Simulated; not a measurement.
**P in [Ne] 3s2 3p3: an all-electron calculation**

Wanted: eigenvalues, radial structure and energy terms of neutral phosphorus.

Method: non-relativistic Kohn-Sham, PBE, spin-polarised, spherical densities, point nucleus; open shells are filled with parallel spins first. Code: a radial shooting solver on a logarithmic mesh, Libxc functionals.

**1. The atom as given**

| Property | Result |
| --- | --- |
| element | phosphorus (Z = 15) |
| charge | 0 |
| electrons | 15 |
| configuration | [Ne] 3s2 3p3 |

Outer shells as boxes (Hund's rule):

P
```
[Ne] core
3s [↑↓]
3p [↑ ][↑ ][↑ ]
```

**2. Self-consistent calculation**

The run's settings:

```text
Z 15
configuration [Ne] 3s2 3p3
relativity non-relativistic
functional pbe,pbe
spin polarised
nucleus point
```

On the command line:

```sh
> python run_ks.py task.json out
```

All runs below come from this command, one after another.

**Question.** What will this run give?

**Answer**, as computed:

```
                        quantity                   value
                    total energy      -341.11568 hartree
exchange-correlation share of it                  6.75 %
                            −T/E                  0.9986
          highest occupied level        3p up, -6.294 eV
    most extended occupied level  3p up, <r> = 2.33 bohr
 radius at density 0.001 e/bohr³               4.22 bohr
    maxima of the radial density                       3
         ionisation energy, NIST        10.487 (exp.) eV
```

What this shows: The radial density shows 3 maxima for 3 occupied principal shells. The ratio −T/E is 0.9986; for a non-relativistic Coulomb system it is 1 up to the kinetic part of correlation. Minus the highest eigenvalue, 6.294 eV, is 60 % of the tabulated ionisation energy (10.487 eV); the potential of a semilocal functional falls off too fast, so its top eigenvalue is too shallow. Open shells are spherical and high-spin; term and fine-structure splittings are not resolved.

**Sources of the measured values.**

NIST reports: ionisation energy of P 10.4867 eV.

Time and hardware: the run behind this took 0.15 s on one thread (processor not recorded).
